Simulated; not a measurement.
# AlBrClH3OSi: a few steps of dynamics

Aim: follow AlBrClH3OSi for 50 steps with a Nosé-Hoover thermostat (1000 K) and see how far bonds stretch and how energy moves between motion and potential.

Computed with an electronic-structure code, Gaussian basis. Level: BLYP/6-31G* with D4 dispersion.

## 1. The relaxed structure

The structure was relaxed beforehand with PBE0-D4 in a triple-zeta def2 set.

SMILES `[SiH3][O][Al]([Cl])[Br]`, 8 atoms, charge 0, spin multiplicity 1.

Atoms are counted from 1 here; the program's logs count them from 0.

Bond lengths: Si1–O2 1.630 Å, Si1–H6 1.485 Å, Si1–H7 1.486 Å, Si1–H8 1.485 Å, O2–Al3 1.659 Å, Al3–Cl4 2.073 Å, Al3–Br5 2.230 Å. Angles: O2–Si1–H6 109.5°, O2–Si1–H7 110.0°, O2–Si1–H8 109.4°, H6–Si1–H7 109.2°, H6–Si1–H8 109.4°, H7–Si1–H8 109.3°, Si1–O2–Al3 174.3°, O2–Al3–Cl4 120.1°, O2–Al3–Br5 120.3°, Cl4–Al3–Br5 119.6°.

## 2. Dynamics

File in.yaml:

```yaml
crystal:
  periodic: [false, false, false]
  atoms:
    - {symbol: Si, position_ang: [-1.239229, -0.098543, 0.848945]}
    - {symbol: O, position_ang: [0.138424, -0.095446, -0.022587]}
    - {symbol: Al, position_ang: [1.486511, 0.046469, -0.979767]}
    - {symbol: Cl, position_ang: [2.948002, -1.423790, -0.940077]}
    - {symbol: Br, position_ang: [1.738510, 1.815236, -2.314172]}
    - {symbol: H, position_ang: [-1.746326, -1.488939, 0.971845]}
    - {symbol: H, position_ang: [-2.266072, 0.739003, 0.177360]}
    - {symbol: H, position_ang: [-0.967620, 0.448910, 2.202653]}
basis:
  gaussian: {orbitals: "6-31G*"}
hamiltonian: {xc: {name: BLYP}, dispersion: d4}
md: {timestep: 1 fs, n_steps: 50, ensemble: nvt_nose_hoover, temperature: 1000, initial_velocities: maxwell_boltzmann, seed: 186}
```

The run is started by

```sh
dft run in.yaml --threads 4 --pin off --events-out ev --progress --plain --max-ram 10444MiB
```

The program printed, shortened:

```text
Functional definition: BLYP
  name "BLYP"
  cite "Becke, Phys. Rev. A 38, 3098 (1988) doi:10.1103/PhysRevA.38.3098"
  cite "Lee, Yang & Parr, Phys. Rev. B 37, 785 (1988) doi:10.1103/PhysRevB.37.785"
[...]
1258 factors; their error is unknown
[...]
mean field -99135.88685541 eV, -3643.1766452187 hartree, gradient 6.8e-5 eV, S^2 0.000000; 0 other end points of the search recorded, 0 dependent functions left out
[...]
reference -99135.88724308 eV, -3643.1766594653 hartree; 45, 45 occupied and 68, 68 virtual orbitals, 1258 factors
md step     0: t =     0.00 fs  T =  1000.0 K  F+E_penalty+E_count = -99136.36069913 eV  E_kin = 0.775560 eV  conserved = -99135.58513914 eV  (26 SCF iters)
[...]
md step    12: t =    12.00 fs  T =   866.0 K  F+E_penalty+E_count = -99136.25059316 eV  E_kin = 0.671642 eV  conserved = -99135.57994411 eV  (27 SCF iters, 5 dispersion substeps)
[...]
md step    24: t =    24.00 fs  T =   873.7 K  F+E_penalty+E_count = -99136.25734005 eV  E_kin = 0.677625 eV  conserved = -99135.58386754 eV  (28 SCF iters, 5 dispersion substeps)
[...]
md step    36: t =    36.00 fs  T =   733.4 K  F+E_penalty+E_count = -99136.13976050 eV  E_kin = 0.568778 eV  conserved = -99135.58114520 eV  (28 SCF iters, 5 dispersion substeps)
[...]
md step    48: t =    48.00 fs  T =   810.0 K  F+E_penalty+E_count = -99136.19081579 eV  E_kin = 0.628182 eV  conserved = -99135.58286218 eV  (28 SCF iters, 5 dispersion substeps)
[...]
md step    49: t =    49.00 fs  T =   750.8 K  F+E_penalty+E_count = -99136.14251066 eV  E_kin = 0.582271 eV  conserved = -99135.58145883 eV  (28 SCF iters, 5 dispersion substeps)
[...]
md step    50: t =    50.00 fs  T =   706.6 K  F+E_penalty+E_count = -99136.10678287 eV  E_kin = 0.548038 eV  conserved = -99135.58092209 eV  (28 SCF iters, 5 dispersion substeps)
Total energy: -99136.10717750 eV, -3643.1847419062 hartree
Atom 0 at    -1.324914    -0.281056     0.870124 Å, force     0.718760    -0.234611     2.017815 eV/Å
Atom 1 at     0.183526     0.141100     0.284055 Å, force     0.191399     0.023196    -0.354691 eV/Å
Atom 2 at     1.440018     0.077696    -0.861473 Å, force     0.549390     0.764629    -0.684675 eV/Å
Atom 3 at     2.933709    -1.451406    -0.898220 Å, force    -0.405206     0.264604     0.066062 eV/Å
Atom 4 at     1.784070     1.844416    -2.441062 Å, force    -0.278281    -0.934926     0.859794 eV/Å
Atom 5 at    -2.329438     0.026164    -0.137116 Å, force    -0.593830    -0.148997    -0.522336 eV/Å
Atom 6 at    -1.656447     0.613455     2.139613 Å, force     0.280612    -0.789997    -0.987872 eV/Å
Atom 7 at    -1.187008    -1.787639     1.312344 Å, force    -0.462844     1.056103    -0.394097 eV/Å
Dipole moment:    -0.387646    -0.128595     0.156725 e Å
```

Run time: 24 s. Hardware: 4 threads of AMD EPYC 9R45, shared host; peak memory 0.52 GiB.

## 3. Frames and traces

One row in 4; energies are counted from the first frame:

```csv
time (fs),T (K),potential (meV),conserved (meV),Al3–Br5 (Å)
0.0,1000,0.0,0.00,2.230
4.0,829,137.4,4.46,2.227
8.0,895,83.7,1.94,2.224
12.0,866,110.1,5.20,2.222
16.0,981,17.5,0.51,2.224
20.0,784,174.9,4.16,2.232
24.0,874,103.4,1.27,2.248
28.0,768,191.0,5.34,2.271
32.0,856,121.3,1.44,2.298
36.0,733,220.9,3.99,2.326
40.0,818,155.3,1.34,2.353
44.0,779,192.0,4.51,2.375
48.0,810,169.9,2.28,2.390
```

Positions (Å) and forces (eV/Å) at 50.0 fs:

```xyz
8

Si   -1.325   -0.281    0.870    0.719   -0.235    2.018
O     0.184    0.141    0.284    0.191    0.023   -0.355
Al    1.440    0.078   -0.861    0.549    0.765   -0.685
Cl    2.934   -1.451   -0.898   -0.405    0.265    0.066
Br    1.784    1.844   -2.441   -0.278   -0.935    0.860
H    -2.329    0.026   -0.137   -0.594   -0.149   -0.522
H    -1.656    0.613    2.140    0.281   -0.790   -0.988
H    -1.187   -1.788    1.312   -0.463    1.056   -0.394
```

## 4. Summary of results

| quantity | value |
| --- | --- |
| length | 50 steps of 1.0 fs |
| temperature, first and last frame | 1000, 707 K |
| temperature, second half | mean 798 K, from 707 to 872 K |
| swing of the potential | 254 meV |
| largest change of the conserved energy | 5.34 meV |
| range of Al3–Br5 | 2.222 to 2.395 Å |

In words: From 1000 K at the start the temperature swings between 707 and 1000 K: with 8 atoms it has no steady value yet; energy flows between kinetic and potential parts, and any thermostat adds or takes heat. The conserved energy moves by 5.34 meV, 2.1 % of the potential's swing, so the step is short enough for this stretch. Al3–Br5 swings as far as any bond, by 0.17 Å; no bond breaks. A run of 50 fs gives no averages.
